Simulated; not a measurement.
# H₅InO₃S: inputs that go wrong

Aim: try 3 inputs for H₅InO₃S as typed, read how each ends, and find what has to change.

Program: an electronic-structure code, Gaussian basis. Level of theory: the settings change from run to run. These are calculated values, not measurements.

1 further run of the same task is left out (for a known fault of the program).

### Step 1. The geometry

The structure was relaxed beforehand with PBE0-D4 in a triple-zeta def2 set. In takes a core potential in def2 sets; no spin-orbit term is included.

10 atoms, charge 0, spin multiplicity 1.

Atoms are counted from 1 here; the program's logs count them from 0.

Bond lengths: O1–In2 2.016 Å, O1–H6 0.959 Å, In2–O3 1.983 Å, In2–O4 2.337 Å, In2–S5 2.386 Å, O3–H7 0.959 Å, O4–H8 0.979 Å, O4–H10 0.963 Å, S5–H9 1.343 Å. Angles: In2–O1–H6 114.6°, O1–In2–O3 113.0°, O1–In2–O4 73.8°, O1–In2–S5 118.2°, O3–In2–O4 107.8°, O3–In2–S5 126.4°, O4–In2–S5 100.9°, In2–O3–H7 113.4°, In2–O4–H8 86.0°, In2–O4–H10 114.8°, H8–O4–H10 107.6°, In2–S5–H9 93.4°.

Geometry (Å):

```xyz
10
H5InO3S
O    -1.16128   -1.38747    0.74447
In   -0.00478    0.23779    0.45217
O     1.76561    0.09566    1.33319
O     0.08359   -0.99035   -1.53428
S    -1.05193    2.24362   -0.30598
H    -0.94429   -1.89524    1.52863
H     2.21640    0.93818    1.41932
H    -0.50550   -1.63048   -1.08527
H     0.09345    2.94519   -0.28105
H    -0.40817   -0.60798   -2.26830
```

### Step 2. Try 1

File in.yaml:

```yaml
crystal:
  periodic: [false, false, false]
  atoms:
    - {symbol: O, position_ang: [-1.188856, -1.457568, 0.898446]}
    - {symbol: In, position_ang: [-0.085321, 0.305803, 0.584378]}
    - {symbol: O, position_ang: [1.901550, 0.076667, 1.476843]}
    - {symbol: O, position_ang: [0.252105, -1.134735, -1.603515]}
    - {symbol: S, position_ang: [-1.188237, 2.438110, -0.406903]}
    - {symbol: H, position_ang: [-1.120399, -2.319003, 1.582023]}
    - {symbol: H, position_ang: [2.328334, 0.969028, 1.448192]}
    - {symbol: H, position_ang: [-0.491156, -1.719096, -1.343462]}
    - {symbol: H, position_ang: [0.017596, 3.417629, -0.403143]}
    - {symbol: H, position_ang: [-0.328537, -0.751555, -2.513418]}
basis:
  gaussian: {orbitals: def2-TZVPD}
hamiltonian: {xc: {name: B3LYP}}
relax: {f_tol: 0.0001, max_steps: 3}
```

Launch:

```sh
> dft run in.yaml --threads 4 --pin off --events-out ev --progress --plain --max-ram 10444MiB
```

Output:

```text
Functional definition: B3LYP
  name "B3LYP"
  cite "Stephens, Devlin, Chabalowski & Frisch, J. Phys. Chem. 98, 11623 (1994) doi:10.1021/j100096a001"
  cite "Becke, Phys. Rev. A 38, 3098 (1988) doi:10.1103/PhysRevA.38.3098"
  cite "Lee, Yang & Parr, Phys. Rev. B 37, 785 (1988) doi:10.1103/PhysRevB.37.785"
  cite "Vosko, Wilk & Nusair, Can. J. Phys. 58, 1200 (1980) doi:10.1139/p80-159"
  parameter a0 = 0.2
  parameter ax = 0.72
  parameter ac = 0.81
  exchange = (1 - a0 - ax)*slater_x + ax*b88_x + a0*exact_x
  correlation = (1 - ac)*vwn_rpa_c + ac*lyp_c
1609 factors; their error is unknown
mean field evaluation 1: about -22219.1913 eV, gradient 1.0e2 eV
mean field evaluation 2: about -22029.8662 eV, gradient 2.6e2 eV
mean field evaluation 4: about -22236.2207 eV, gradient 2.5e1 eV
mean field evaluation 8: about -22237.7204 eV, gradient 7.7e-1 eV
mean field evaluation 16: about -22237.7803 eV, gradient 1.4e-3 eV
mean field -22237.78034141 eV, -817.2233542380 hartree, gradient 3.8e-5 eV, S^2 0.000000; 0 other end points of the search recorded, 0 dependent functions left out
the calculation of the forces begins
reference -22237.78070480 eV, -817.2233675923 hartree; 33, 33 occupied and 234, 234 virtual orbitals, 1609 factors
relax step   1: F+E_penalty+E_count = -22237.78034141 eV  Δ(F+E_penalty+E_count) = +0.000e0 eV  max|allowed force component| = 3.985e0 eV/Å  Δτ_max = 0.0000 Å  (38 SCF iters, accepted)
these checks for a lower state are left out or cut short: starts, cluster_reference, orbital_swaps, neighbouring_geometries, increment
1609 factors; their error is unknown
mean field -22239.50946209 eV, -817.2868982508 hartree, gradient 1.9e-5 eV, S^2 0.000000; 0 other end points of the search recorded, 0 dependent functions left out
the calculation of the forces begins
reference -22239.50981635 eV, -817.2869112697 hartree; 33, 33 occupied and 234, 234 virtual orbitals, 1609 factors
relax step   2: F+E_penalty+E_count = -22239.50946209 eV  Δ(F+E_penalty+E_count) = -1.729e0 eV  max|allowed force component| = 2.126e0 eV/Å  Δτ_max = 0.1945 Å  (44 SCF iters, accepted)
these checks for a lower state are left out or cut short: starts, cluster_reference, orbital_swaps, neighbouring_geometries, increment
1609 factors; their error is unknown
mean field evaluation 32: about -22239.8613 eV, gradient 2.2e-1 eV
mean field -22239.92045757 eV, -817.3020020560 hartree, gradient 2.3e-5 eV, S^2 0.000000; 0 other end points of the search recorded, 0 dependent functions left out
the calculation of the forces begins
reference -22239.92080655 eV, -817.3020148809 hartree; 33, 33 occupied and 234, 234 virtual orbitals, 1609 factors
relax step   3: F+E_penalty+E_count = -22239.92045757 eV  Δ(F+E_penalty+E_count) = -4.110e-1 eV  max|allowed force component| = 1.023e0 eV/Å  Δτ_max = 0.1947 Å  (37 SCF iters, accepted)
Error: geometry relaxation did not converge after 3 steps: max|allowed force component| = 1.02e0 eV/Å (threshold 1.0e-4). Raise `relax.max_steps` over both its present limit and 3, loosen `relax.f_tol`, or start from a geometry closer to equilibrium. Where this run's directory can be resumed (`checkpoint.write`), a resume goes on for up to `relax.max_steps` more
```

It took 19 s on 4 threads of Arm Neoverse V2, shared host; peak memory 0.93 GiB.

What is wrong: It stopped unconverged. The relaxation is allowed too few steps for its threshold. The start was also shaken off the relaxed geometry, so there is far to go. Its coordinates are also moved off the relaxed structure. To mend it, raise relax.max_steps.

### Step 3. Try 2

File in.yaml:

```yaml
crystal:
  periodic: [false, false, false]
  atoms:
    - {symbol: O, position_ang: [-2.194499, -2.621935, 1.406850]}
    - {symbol: In, position_ang: [-0.009026, 0.449351, 0.854476]}
    - {symbol: O, position_ang: [3.336511, 0.180773, 2.519367]}
    - {symbol: O, position_ang: [0.157968, -1.871494, -2.899377]}
    - {symbol: S, position_ang: [-1.987867, 4.239819, -0.578214]}
    - {symbol: H, position_ang: [-1.784445, -3.581491, 2.888691]}
    - {symbol: H, position_ang: [4.188396, 1.772909, 2.682130]}
    - {symbol: H, position_ang: [-0.955259, -3.081169, -2.050860]}
    - {symbol: H, position_ang: [0.176593, 5.565601, -0.531116]}
    - {symbol: H, position_ang: [-0.771336, -1.148926, -4.286465]}
basis:
  gaussian: {orbitals: x2c-TZVPPall, nuclear_model: gaussian}
hamiltonian: {xc: {name: r2SCAN0}, dispersion: d3bjatm}
accuracy: high
```

The command is unchanged.

Output:

```text
Functional definition: r2SCAN0
  name "r2SCAN0"
  cite "Bursch, Neugebauer, Ehlert & Grimme, J. Chem. Phys. 156, 134105 (2022) doi:10.1063/5.0086040"
  cite "Furness, Kaplan, Ning, Perdew & Sun, J. Phys. Chem. Lett. 11, 8208 (2020) doi:10.1021/acs.jpclett.0c02405"
  cite "Furness, Kaplan, Ning, Perdew & Sun, J. Phys. Chem. Lett. 11, 9248 (2020) doi:10.1021/acs.jpclett.0c03077"
  parent r2scan
  parameter a = 0.25
  parameter k0 = 0.174
  parameter k1 = 0.065
  parameter a1 = 4.9479
  exchange = (1 - a)*r2scan_x(k0 = k0, k1 = k1, a1 = a1) + a*exact_x
  correlation = r2scan_c
4093 factors; integrals over basis functions are off by at most 2.0e-7 eV
mean field evaluation 1: about -177042.8662 eV, gradient 1.3e2 eV
mean field evaluation 2: about -176554.3033 eV, gradient 2.5e2 eV
mean field evaluation 4: about -177038.1763 eV, gradient 1.1e2 eV
mean field evaluation 8: about -177087.2619 eV, gradient 7.9e0 eV
mean field evaluation 16: about -177087.7130 eV, gradient 3.1e-1 eV
mean field evaluation 32: about -177087.7200 eV, gradient 3.7e-1 eV
Error: SIGTERM received: run cancelled behind 60 evaluations of the mean field
```

Run time: 91 s. Hardware: 4 threads of Arm Neoverse V2, shared host.

What is wrong: The run hit its time limit. The coordinates are in bohr but typed as ångström. The shortest distance is 1.81 Å (O1–H6), against 0.96 Å in the relaxed molecule. To mend it, take the coordinates from the file in ångström.

### Step 4. Try 3

File in.yaml:

```yaml
crystal:
  periodic: [false, false, false]
  atoms:
    - {symbol: O, position_ang: [-1.209565, -1.403391, 0.586021]}
    - {symbol: In, position_ang: [0.055026, 0.307542, 0.504680]}
    - {symbol: O, position_ang: [1.827378, 0.059278, 1.283992]}
    - {symbol: O, position_ang: [0.147541, -0.916986, -1.421226]}
    - {symbol: S, position_ang: [-1.245373, 2.348302, -0.184326]}
    - {symbol: H, position_ang: [-0.975250, -1.974209, 1.538385]}
    - {symbol: H, position_ang: [2.125165, 1.000215, 1.470451]}
    - {symbol: H, position_ang: [-0.461936, -1.619233, -1.205561]}
    - {symbol: H, position_ang: [0.127107, 2.934994, -0.182557]}
    - {symbol: H, position_ang: [-0.445097, -0.527652, -2.183055]}
basis:
  gaussian: {orbitals: def2-TZVPD}
total_charge: 1
magnetization: {spin_polarized: true, initial_magnetization: 1}
hamiltonian: {xc: {name: PBEsol}, dispersion: d4}
accuracy: high
relax: {f_tol: 0.001, max_steps: 1}
output: {forces: true}
```

The command is unchanged.

Output:

```text
Functional definition: PBEsol
  name "PBEsol"
  cite "Perdew et al., Phys. Rev. Lett. 100, 136406 (2008) doi:10.1103/PhysRevLett.100.136406"
  cite "Perdew, Burke & Ernzerhof, Phys. Rev. Lett. 77, 3865 (1996) doi:10.1103/PhysRevLett.77.3865"
  parent pbesol
  exchange = pbesol_x
  correlation = pbesol_c
4924 factors; integrals over basis functions are off by at most 2.3e-9 eV
mean field evaluation 1: about -22135.0694 eV, gradient 1.0e2 eV
mean field evaluation 2: about -21512.2786 eV, gradient 2.9e2 eV
mean field evaluation 4: about -22030.9610 eV, gradient 1.3e2 eV
mean field evaluation 8: about -22172.1705 eV, gradient 6.8e0 eV
mean field evaluation 16: about -22172.5050 eV, gradient 1.8e-8 eV
mean field evaluation 32: about -22172.0339 eV, gradient 3.7e0 eV
mean field -22172.50502110 eV, -814.8245304616 hartree, gradient 1.5e-8 eV, S^2 0.753386; 6 other end points of the search recorded, 0 dependent functions left out
the calculation of the forces begins
reference -22172.50502865 eV, -814.8245307392 hartree; 33, 32 occupied and 234, 235 virtual orbitals, 4924 factors
relax step   1: F+E_penalty+E_count = -22172.57092200 eV  Δ(F+E_penalty+E_count) = +0.000e0 eV  max|allowed force component| = 4.248e0 eV/Å  Δτ_max = 0.0000 Å  (238 SCF iters, accepted)
Error: geometry relaxation did not converge after 1 steps: max|allowed force component| = 4.25e0 eV/Å (threshold 1.0e-3). Raise `relax.max_steps` over both its present limit and 1, loosen `relax.f_tol`, or start from a geometry closer to equilibrium. Where this run's directory can be resumed (`checkpoint.write`), a resume goes on for up to `relax.max_steps` more
```

Wall time 52 s (4 threads of Arm Neoverse V2, shared host); peak memory 2.6 GiB.

**Diagnosis.** It stopped unconverged. The relaxation is allowed too few steps for its threshold. The start was also shaken off the relaxed geometry, so there is far to go. It also asks for charge 1 and multiplicity 2, another species or state than the molecule above. To mend it, raise relax.max_steps, and set charge and spin to those of the species named.

### Step 5. Summary

| try | level | ended | cause | time |
| --- | --- | --- | --- | --- |
| 1 | B3LYP/def2-TZVPD | not converged | the relaxation is allowed too few steps for its threshold | 19 s |
| 2 | r2SCAN0/x2c-TZVPPall | timeout | the coordinates are in bohr but typed as ångström | 91 s |
| 3 | PBEsol/def2-TZVPD | not converged | the relaxation is allowed too few steps for its threshold | 52 s |

**Reading.** 2 not converged, 1 timeout.
